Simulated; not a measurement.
**Br3H2NSi: a spread of methods and bases**

Aim: run Br3H2NSi under a spread of inputs, and see what each costs and gives.

Method: the settings change from run to run; program: unnamed code, Gaussian basis.

**1. The relaxed structure**

An earlier PBE0-D4 in a triple-zeta def2 set relaxation fixed the geometry.

SMILES `N[Si](Br)(Br)Br`, 7 atoms, charge 0, spin multiplicity 1.

Atoms are counted from 1 here; the program's logs count them from 0.

Bond lengths: N1–Si2 1.686 Å, N1–H6 1.007 Å, N1–H7 1.007 Å, Si2–Br3 2.201 Å, Si2–Br4 2.201 Å, Si2–Br5 2.215 Å. Angles: Si2–N1–H6 120.4°, Si2–N1–H7 120.4°, H6–N1–H7 112.9°, N1–Si2–Br3 107.9°, N1–Si2–Br4 107.9°, N1–Si2–Br5 115.3°, Br3–Si2–Br4 111.5°, Br3–Si2–Br5 107.2°, Br4–Si2–Br5 107.2°.

**2. LC-wPBE/def2-TZVPD**

Options: charge +1, multiplicity 2, relativity set to scalar, the search for lower states set to full.

The input, in.yaml:

```yaml
crystal:
  periodic: [false, false, false]
  atoms:
    - {symbol: N, position_ang: [0.142483, 0.326817, 1.082039]}
    - {symbol: Si, position_ang: [-0.104374, -0.223577, -0.492560]}
    - {symbol: Br, position_ang: [0.526082, -2.330491, -0.577692]}
    - {symbol: Br, position_ang: [-2.243977, -0.000607, -0.957504]}
    - {symbol: Br, position_ang: [1.022832, 0.860586, -2.061775]}
    - {symbol: H, position_ang: [0.998374, 0.112784, 1.568360]}
    - {symbol: H, position_ang: [-0.280319, 1.186588, 1.393332]}
basis:
  gaussian: {orbitals: def2-TZVPD}
total_charge: 1
magnetization: {spin_polarized: true, initial_magnetization: 1}
hamiltonian: {xc: {name: LC-wPBE}, pseudopotentials: {relativity: scalar}}
scf: {lower_state_search: full}
output: {forces: true}
```

On the command line:

```sh
> dft run in.yaml --threads 4 --pin off --events-out ev --progress --plain --max-ram 11315MiB
```

Output, cut to the lines that bear on the results:

```text
Functional definition: LC-wPBE
  name "LC-wPBE"
  cite "Vydrov & Scuseria, J. Chem. Phys. 125, 234109 (2006) doi:10.1063/1.2409292"
  cite "Heyd & Scuseria, J. Chem. Phys. 120, 7274 (2004) doi:10.1063/1.1668634"
  cite "Ernzerhof & Perdew, J. Chem. Phys. 109, 3313 (1998) doi:10.1063/1.476928"
  cite "Perdew, Burke & Ernzerhof, Phys. Rev. Lett. 77, 3865 (1996) doi:10.1103/PhysRevLett.77.3865"
  parent pbe
[...]
1816 factors; their error is unknown
595 factors; integrals over basis functions are off by at most 3.6e-5 eV
[...]
mean field -221536.71888282 eV, -8141.3242559621 hartree, gradient 2.7e-5 eV, S^2 0.769009; 9 other end points of the search recorded, 0 dependent functions left out
[...]
reference -221536.71888282 eV, -8141.3242559624 hartree; 64, 63 occupied and 205, 206 virtual orbitals, 1816 factors
Total energy: -221536.71888282 eV, -8141.3242559624 hartree
Relativity: scalar
Atom 0 at     0.142483     0.326817     1.082039 Å, force     0.931265     1.206004     0.604461 eV/Å
Atom 1 at    -0.104374    -0.223577    -0.492560 Å, force    -1.438226    -2.312694    -3.696978 eV/Å
Atom 2 at     0.526082    -2.330491    -0.577692 Å, force    -0.223893     1.066915     0.308543 eV/Å
Atom 3 at    -2.243977    -0.000607    -0.957504 Å, force     1.026161     0.015341     0.479489 eV/Å
Atom 4 at     1.022832     0.860586    -2.061775 Å, force    -0.214592    -0.058425     1.205331 eV/Å
Atom 5 at     0.998374     0.112784     1.568360 Å, force     0.426815    -0.350979     0.613489 eV/Å
Atom 6 at    -0.280319     1.186588     1.393332 Å, force    -0.507530     0.433838     0.485665 eV/Å
Dipole moment:     0.405357     0.657299     1.075732 e Å
```

It took 1.7 min on 4 threads of Intel Xeon Platinum 8488C, shared host; peak memory 2.2 GiB.

Largest force 4.592 eV/Å, ⟨S²⟩ 0.769.

**3. r2SCAN50/6-31G***

Options: D3(BJ) with three-body dispersion.

in.yaml, as its differences from that of step 2:

```diff
@@ -11,7 +11,3 @@
 basis:
-  gaussian: {orbitals: def2-TZVPD}
-total_charge: 1
-magnetization: {spin_polarized: true, initial_magnetization: 1}
-hamiltonian: {xc: {name: LC-wPBE}, pseudopotentials: {relativity: scalar}}
-scf: {lower_state_search: full}
-output: {forces: true}
+  gaussian: {orbitals: "6-31G*"}
+hamiltonian: {xc: {name: r2SCAN50}, dispersion: d3bjatm}
```

Same command.

Output, cut to the lines that bear on the results:

```text
Functional definition: r2SCAN50
  name "r2SCAN50"
  cite "Bursch, Neugebauer, Ehlert & Grimme, J. Chem. Phys. 156, 134105 (2022) doi:10.1063/5.0086040"
  cite "Furness, Kaplan, Ning, Perdew & Sun, J. Phys. Chem. Lett. 11, 8208 (2020) doi:10.1021/acs.jpclett.0c02405"
  cite "Furness, Kaplan, Ning, Perdew & Sun, J. Phys. Chem. Lett. 11, 9248 (2020) doi:10.1021/acs.jpclett.0c03077"
  parent r2scan
[...]
1359 factors; integrals over basis functions are off by at most 9.7e-4 eV
[...]
mean field -219515.18601006 eV, -8067.0342931325 hartree, gradient 6.5e-5 eV, S^2 0.000000; 0 other end points of the search recorded, 0 dependent functions left out
reference -219515.18601572 eV, -8067.0342933406 hartree; 64, 64 occupied and 79, 79 virtual orbitals, 1359 factors
Total energy: -219515.30202480 eV, -8067.0385565957 hartree
```

Wall time 4.1 s (4 threads of Intel Xeon Platinum 8488C, shared host).

**4. SPW92/def2-TZVPD**

Set apart from the defaults: atoms shaken by 0.15 Å.

The input, in.yaml:

```yaml
crystal:
  periodic: [false, false, false]
  atoms:
    - {symbol: N, position_ang: [0.178550, 0.157147, 0.864006]}
    - {symbol: Si, position_ang: [0.015579, -0.212624, -0.619746]}
    - {symbol: Br, position_ang: [0.873660, -2.254394, -0.484686]}
    - {symbol: Br, position_ang: [-2.474558, -0.036163, -0.918354]}
    - {symbol: Br, position_ang: [1.096454, 0.733470, -2.166612]}
    - {symbol: H, position_ang: [0.817496, 0.101155, 1.674850]}
    - {symbol: H, position_ang: [-0.081015, 1.293668, 1.313904]}
basis:
  gaussian: {orbitals: def2-TZVPD}
hamiltonian: {xc: {name: SPW92}}
```

The command is unchanged.

Output:

```text
Functional definition: SPW92
  name "SPW92"
  cite "Dirac, Proc. Camb. Phil. Soc. 26, 376 (1930) doi:10.1017/S0305004100016108"
  cite "Slater, Phys. Rev. 81, 385 (1951) doi:10.1103/PhysRev.81.385"
  cite "Perdew & Wang, Phys. Rev. B 45, 13244 (1992) doi:10.1103/PhysRevB.45.13244"
  exchange = slater_x
  correlation = pw_c
1816 factors; their error is unknown
mean field evaluation 1: about -219197.9739 eV, gradient 7.8e1 eV
mean field evaluation 2: about -219123.5921 eV, gradient 1.5e2 eV
mean field evaluation 4: about -219207.7578 eV, gradient 2.4e1 eV
mean field evaluation 8: about -219209.1287 eV, gradient 5.1e-1 eV
mean field evaluation 16: about -219209.1141 eV, gradient 6.5e-4 eV
mean field -219209.11406040 eV, -8055.7863564456 hartree, gradient 2.5e-5 eV, S^2 0.000000; 0 other end points of the search recorded, 0 dependent functions left out
reference -219209.11413071 eV, -8055.7863590293 hartree; 64, 64 occupied and 205, 205 virtual orbitals, 1816 factors
Total energy: -219209.11413071 eV, -8055.7863590293 hartree
```

Run time: 2.6 s. Hardware: 4 threads of Intel Xeon Platinum 8488C, shared host; peak memory 0.55 GiB.

**5. BLYP/cc-pVTZ**

Set apart from the defaults: charge +1, multiplicity 2, restricted open-shell orbitals, a grid of angular degree 23, D3(BJ) dispersion.

The input, in.yaml:

```yaml
crystal:
  periodic: [false, false, false]
  atoms:
    - {symbol: N, position_ang: [0.142483, 0.326817, 1.082039]}
    - {symbol: Si, position_ang: [-0.104374, -0.223577, -0.492560]}
    - {symbol: Br, position_ang: [0.526082, -2.330491, -0.577692]}
    - {symbol: Br, position_ang: [-2.243977, -0.000607, -0.957504]}
    - {symbol: Br, position_ang: [1.022832, 0.860586, -2.061775]}
    - {symbol: H, position_ang: [0.998374, 0.112784, 1.568360]}
    - {symbol: H, position_ang: [-0.280319, 1.186588, 1.393332]}
basis:
  gaussian: {orbitals: cc-pVTZ, final_grid: {core_spheres: 8, valence_spheres: 7, degree: 23}}
total_charge: 1
magnetization: {spin_polarized: false, initial_magnetization: 1}
hamiltonian: {xc: {name: BLYP}, dispersion: d3bj}
```

Same command.

Output, cut to the lines that bear on the results:

```text
Functional definition: BLYP
  name "BLYP"
  cite "Becke, Phys. Rev. A 38, 3098 (1988) doi:10.1103/PhysRevA.38.3098"
  cite "Lee, Yang & Parr, Phys. Rev. B 37, 785 (1988) doi:10.1103/PhysRevB.37.785"
[...]
1692 factors; their error is unknown
[...]
mean field -219540.81824001 eV, -8067.9762602091 hartree, gradient 1.3e-6 eV, S^2 0.750000; 12 other end points of the search recorded, 0 dependent functions left out
reference -219540.81859326 eV, -8067.9762731907 hartree; 64, 63 occupied and 157, 158 virtual orbitals, 1692 factors
Total energy: -219541.48431304 eV, -8068.0007379414 hartree
```

Wall time 28 s (4 threads of Intel Xeon Platinum 8488C, shared host); peak memory 0.94 GiB.

**6. SVWN5/6-31G***

in.yaml, as its differences from that of step 5:

```diff
@@ -11,5 +11,3 @@
 basis:
-  gaussian: {orbitals: cc-pVTZ, final_grid: {core_spheres: 8, valence_spheres: 7, degree: 23}}
-total_charge: 1
-magnetization: {spin_polarized: false, initial_magnetization: 1}
-hamiltonian: {xc: {name: BLYP}, dispersion: d3bj}
+  gaussian: {orbitals: "6-31G*"}
+hamiltonian: {xc: {name: SVWN5}}
```

Launched as before.

Output:

```text
Functional definition: SVWN5
  name "SVWN5"
  cite "Dirac, Proc. Camb. Phil. Soc. 26, 376 (1930) doi:10.1017/S0305004100016108"
  cite "Slater, Phys. Rev. 81, 385 (1951) doi:10.1103/PhysRev.81.385"
  cite "Vosko, Wilk & Nusair, Can. J. Phys. 58, 1200 (1980) doi:10.1139/p80-159"
  exchange = slater_x
  correlation = vwn5_c
1532 factors; their error is unknown
mean field evaluation 1: about -219179.1091 eV, gradient 6.4e1 eV
mean field evaluation 2: about -219144.7436 eV, gradient 1.2e2 eV
mean field evaluation 4: about -219186.5532 eV, gradient 9.5e0 eV
mean field evaluation 8: about -219186.7547 eV, gradient 2.3e-1 eV
mean field evaluation 16: about -219186.6962 eV, gradient 7.9e-5 eV
mean field -219186.69623386 eV, -8054.9625165156 hartree, gradient 7.9e-5 eV, S^2 0.000000; 0 other end points of the search recorded, 0 dependent functions left out
reference -219186.69626566 eV, -8054.9625176844 hartree; 64, 64 occupied and 79, 79 virtual orbitals, 1532 factors
Total energy: -219186.69626566 eV, -8054.9625176844 hartree
```

Run time: 0.8 s. Hardware: 4 threads of Intel Xeon Platinum 8488C, shared host.

**7. r2SCAN/def2-SVPD**

Set apart from the defaults: D3(BJ) with three-body dispersion.

in.yaml, as its differences from that of step 6:

```diff
@@ -11,3 +11,3 @@
 basis:
-  gaussian: {orbitals: "6-31G*"}
-hamiltonian: {xc: {name: SVWN5}}
+  gaussian: {orbitals: def2-SVPD}
+hamiltonian: {xc: {name: r2SCAN}, dispersion: d3bjatm}
```

The command is unchanged.

Output:

```text
Functional definition: r2SCAN
  name "r2SCAN"
  cite "Furness, Kaplan, Ning, Perdew & Sun, J. Phys. Chem. Lett. 11, 8208 (2020) doi:10.1021/acs.jpclett.0c02405"
  cite "Furness, Kaplan, Ning, Perdew & Sun, J. Phys. Chem. Lett. 11, 9248 (2020) doi:10.1021/acs.jpclett.0c03077"
  parent r2scan
  parameter k0 = 0.174
  parameter k1 = 0.065
  parameter a1 = 4.9479
  exchange = r2scan_x(k0 = k0, k1 = k1, a1 = a1)
  correlation = r2scan_c
1848 factors; their error is unknown
mean field evaluation 1: about -219507.4271 eV, gradient 5.6e1 eV
mean field evaluation 2: about -219490.1983 eV, gradient 9.6e1 eV
mean field evaluation 4: about -219513.4029 eV, gradient 6.2e0 eV
mean field evaluation 8: about -219513.4062 eV, gradient 1.6e-1 eV
mean field evaluation 16: about -219513.4063 eV, gradient 2.7e-5 eV
mean field -219513.40630178 eV, -8066.9688900597 hartree, gradient 2.7e-5 eV, S^2 0.000000; 0 other end points of the search recorded, 0 dependent functions left out
reference -219513.40632549 eV, -8066.9688909308 hartree; 64, 64 occupied and 119, 119 virtual orbitals, 1848 factors
Total energy: -219513.48562146 eV, -8066.9718050041 hartree
```

Run time: 3.6 s. Hardware: 4 threads of Intel Xeon Platinum 8488C, shared host.

**8. LC-wPBE/x2c-TZVPPall**

in.yaml, as its differences from that of step 7:

```diff
@@ -11,3 +11,4 @@
 basis:
-  gaussian: {orbitals: def2-SVPD}
-hamiltonian: {xc: {name: r2SCAN}, dispersion: d3bjatm}
+  gaussian: {orbitals: x2c-TZVPPall}
+hamiltonian: {xc: {name: LC-wPBE}}
+output: {forces: true}
```

The command is unchanged.

Output, cut to the lines that bear on the results:

```text
Functional definition: LC-wPBE
  name "LC-wPBE"
  cite "Vydrov & Scuseria, J. Chem. Phys. 125, 234109 (2006) doi:10.1063/1.2409292"
  cite "Heyd & Scuseria, J. Chem. Phys. 120, 7274 (2004) doi:10.1063/1.1668634"
  cite "Ernzerhof & Perdew, J. Chem. Phys. 109, 3313 (1998) doi:10.1063/1.476928"
  cite "Perdew, Burke & Ernzerhof, Phys. Rev. Lett. 77, 3865 (1996) doi:10.1103/PhysRevLett.77.3865"
  parent pbe
[...]
1709 factors; their error is unknown
424 factors; integrals over basis functions are off by at most 2.7e-5 eV
[...]
mean field -222155.96683394 eV, -8164.0811984246 hartree, gradient 3.8e-5 eV, S^2 0.000000; 0 other end points of the search recorded, 0 dependent functions left out
[...]
reference -222155.96683395 eV, -8164.0811984248 hartree; 64, 64 occupied and 181, 181 virtual orbitals, 1709 factors
Total energy: -222155.96683395 eV, -8164.0811984248 hartree
Relativity: scalar
Atom 0 at     0.142483     0.326817     1.082039 Å, force     0.055067     0.045643    -0.124845 eV/Å
Atom 1 at    -0.104374    -0.223577    -0.492560 Å, force    -0.053134    -0.085612    -0.136004 eV/Å
Atom 2 at     0.526082    -2.330491    -0.577692 Å, force    -0.089737     0.298347    -0.006723 eV/Å
Atom 3 at    -2.243977    -0.000607    -0.957504 Å, force     0.306036    -0.034545     0.047570 eV/Å
Atom 4 at     1.022832     0.860586    -2.061775 Å, force    -0.169519    -0.162944     0.236318 eV/Å
Atom 5 at     0.998374     0.112784     1.568360 Å, force    -0.054741    -0.005008    -0.012349 eV/Å
Atom 6 at    -0.280319     1.186588     1.393332 Å, force     0.006027    -0.055883    -0.003966 eV/Å
Dipole moment:     0.133499     0.225931     0.410865 e Å
```

Wall time 5.5 s (4 threads of Intel Xeon Platinum 8488C, shared host); peak memory 0.68 GiB.

Largest force 0.333 eV/Å, dipole 2.34 D.

**9. wB97M-V/x2c-TZVPPall**

Options: atoms shaken by 0.15 Å.

The input, in.yaml:

```yaml
crystal:
  periodic: [false, false, false]
  atoms:
    - {symbol: N, position_ang: [0.183200, 0.279279, 1.068725]}
    - {symbol: Si, position_ang: [0.066220, -0.089065, -0.350945]}
    - {symbol: Br, position_ang: [0.247158, -2.415240, -0.591739]}
    - {symbol: Br, position_ang: [-2.190533, 0.354796, -0.973570]}
    - {symbol: Br, position_ang: [1.142028, 0.857039, -1.932216]}
    - {symbol: H, position_ang: [1.034872, 0.024468, 1.635294]}
    - {symbol: H, position_ang: [-0.074344, 1.391140, 1.590615]}
basis:
  gaussian: {orbitals: x2c-TZVPPall}
hamiltonian: {xc: {name: wB97M-V}}
output: {forces: true}
```

Same command.

Output, cut to the lines that bear on the results:

```text
Functional definition: wB97M-V
  name "wB97M-V"
  cite "Mardirossian & Head-Gordon, J. Chem. Phys. 144, 214110 (2016) doi:10.1063/1.4952647"
  cite "Becke, J. Chem. Phys. 107, 8554 (1997) doi:10.1063/1.475007"
  cite "Vydrov & Van Voorhis, J. Chem. Phys. 133, 244103 (2010) doi:10.1063/1.3521275"
  # Of w^i u^j: cxij and so on, Table III.
[...]
  gx(w, u) = 1 - cx + cx01*u + cx10*w
  gss(w, u) = css00 + css04*u^4 + css10*w + css20*w^2 + css43*w^4*u^3
  gos(w, u) = cos00 + cos10*w + (cos20 + cos21*u)*w^2 + (cos60 + cos61*u)*w^6
[...]
      + integral(e_c_pw_mod_opposite_spin*gos(b97_w_opposite, b97_u_opposite)) + vv10(b, c)
1796 factors; their error is unknown
277 factors; integrals over basis functions are off by at most 5.1e-5 eV
[...]
mean field -222163.65866097 eV, -8164.3638678543 hartree, gradient 4.9e-5 eV, S^2 0.000000; 0 other end points of the search recorded, 0 dependent functions left out
[...]
reference -222163.65870530 eV, -8164.3638694835 hartree; 64, 64 occupied and 181, 181 virtual orbitals, 1796 factors
Total energy: -222163.65870530 eV, -8164.3638694835 hartree
Relativity: scalar
Atom 0 at     0.183200     0.279279     1.068725 Å, force     2.277275     7.363671    14.446017 eV/Å
Atom 1 at     0.066220    -0.089065    -0.350945 Å, force    -3.990142    -4.447667   -11.028740 eV/Å
Atom 2 at     0.247158    -2.415240    -0.591739 Å, force     0.129077     1.661968     0.239663 eV/Å
Atom 3 at    -2.190533     0.354796    -0.973570 Å, force     1.491585    -0.258558     0.479972 eV/Å
Atom 4 at     1.142028     0.857039    -1.932216 Å, force     0.827917     0.406123    -0.646616 eV/Å
Atom 5 at     1.034872     0.024468     1.635294 Å, force    -1.385619    -0.052439    -0.875705 eV/Å
Atom 6 at    -0.074344     1.391140     1.590615 Å, force     0.649908    -4.673100    -2.614591 eV/Å
Dipole moment:     0.540200     0.472301     0.670767 e Å
```

Wall time 16 s (4 threads of Intel Xeon Platinum 8488C, shared host); peak memory 1.4 GiB.

Largest force 16.374 eV/Å, dipole 4.72 D.

**10. B97/def2-TZVPP**

Set apart from the defaults: the search for lower states set to light.

The input, in.yaml:

```yaml
crystal:
  periodic: [false, false, false]
  atoms:
    - {symbol: N, position_ang: [0.142483, 0.326817, 1.082039]}
    - {symbol: Si, position_ang: [-0.104374, -0.223577, -0.492560]}
    - {symbol: Br, position_ang: [0.526082, -2.330491, -0.577692]}
    - {symbol: Br, position_ang: [-2.243977, -0.000607, -0.957504]}
    - {symbol: Br, position_ang: [1.022832, 0.860586, -2.061775]}
    - {symbol: H, position_ang: [0.998374, 0.112784, 1.568360]}
    - {symbol: H, position_ang: [-0.280319, 1.186588, 1.393332]}
basis:
  gaussian: {orbitals: def2-TZVPP}
hamiltonian: {xc: {name: B97}}
scf: {lower_state_search: light}
output: {forces: true}
```

Same command.

Output, cut to the lines that bear on the results:

```text
Functional definition: B97
  name "B97"
  cite "Becke, J. Chem. Phys. 107, 8554 (1997) doi:10.1063/1.475007"
[...]
      + integral(e_c_pw_opposite_spin*poly(b97_u_opposite, cos0, cos1, cos2))
1803 factors; their error is unknown
[...]
mean field -219533.35987330 eV, -8067.7021702880 hartree, gradient 2.1e-5 eV, S^2 0.000000; 0 other end points of the search recorded, 0 dependent functions left out
[...]
reference -219533.35989710 eV, -8067.7021711627 hartree; 64, 64 occupied and 181, 181 virtual orbitals, 1803 factors
Total energy: -219533.35989710 eV, -8067.7021711627 hartree
Atom 0 at     0.142483     0.326817     1.082039 Å, force    -0.000077     0.024897     0.150733 eV/Å
Atom 1 at    -0.104374    -0.223577    -0.492560 Å, force     0.001772    -0.004114    -0.036772 eV/Å
Atom 2 at     0.526082    -2.330491    -0.577692 Å, force     0.069465    -0.236603    -0.001425 eV/Å
Atom 3 at    -2.243977    -0.000607    -0.957504 Å, force    -0.241355     0.024800    -0.044034 eV/Å
Atom 4 at     1.022832     0.860586    -2.061775 Å, force     0.127474     0.124989    -0.163110 eV/Å
Atom 5 at     0.998374     0.112784     1.568360 Å, force     0.046855     0.011524     0.050752 eV/Å
Atom 6 at    -0.280319     1.186588     1.393332 Å, force    -0.004133     0.054508     0.043857 eV/Å
Dipole moment:     0.128669     0.220654     0.413783 e Å
```

Wall time 11 s (4 threads of Intel Xeon Platinum 8488C, shared host); peak memory 1.2 GiB.

Largest force 0.247 eV/Å, dipole 2.34 D.

**11. All runs side by side**

| level | charge | multiplicity | geometry | functions | energy (eV) | time |
| --- | --- | --- | --- | --- | --- | --- |
| LC-wPBE/def2-TZVPD | 1 | 2 | relaxed | 269 | -221536.719 | 1.7 min |
| r2SCAN50/6-31G* | 0 | 1 | relaxed | 143 | -219515.302 | 4.1 s |
| SPW92/def2-TZVPD | 0 | 1 | shaken | 269 | -219209.114 | 2.6 s |
| BLYP/cc-pVTZ | 1 | 2 | relaxed | 221 | -219541.484 | 28 s |
| SVWN5/6-31G* | 0 | 1 | relaxed | 143 | -219186.696 | 0.8 s |
| r2SCAN/def2-SVPD | 0 | 1 | relaxed | 183 | -219513.486 | 3.6 s |
| LC-wPBE/x2c-TZVPPall | 0 | 1 | relaxed | 245 | -222155.967 | 5.5 s |
| wB97M-V/x2c-TZVPPall | 0 | 1 | shaken | 245 | -222163.659 | 16 s |
| B97/def2-TZVPP | 0 | 1 | relaxed | 245 | -219533.360 | 11 s |

**12. Summary of results**

| quantity | value |
| --- | --- |
| runs | 9 |
| quickest | SVWN5/6-31G*, 0.8 s |
| slowest | LC-wPBE/def2-TZVPD, 1.7 min |
| spread of total energies, same state and geometry | 2969.3 eV |
| dipole, same state and geometry | 2.34 to 2.34 D |

**Reading.** LC-wPBE/def2-TZVPD took 127 times as long as SVWN5/6-31G*. The jobs differ in tasks and options as well as level. The totals spread over 2969 eV; they can't be compared across methods or bases. Some of these runs are scalar-relativistic and others not, which shifts the totals of all-electron atoms past neon by several eV an atom and more; core potentials, where a basis has them, take the core out of the total altogether. At the PBE0-D4/def2-TZVP geometry and in the same state, the sound runs without point charges leave forces up to 0.33 eV/Å (LC-wPBE/x2c-TZVPPall), against 16.4 eV/Å where the atoms were moved.
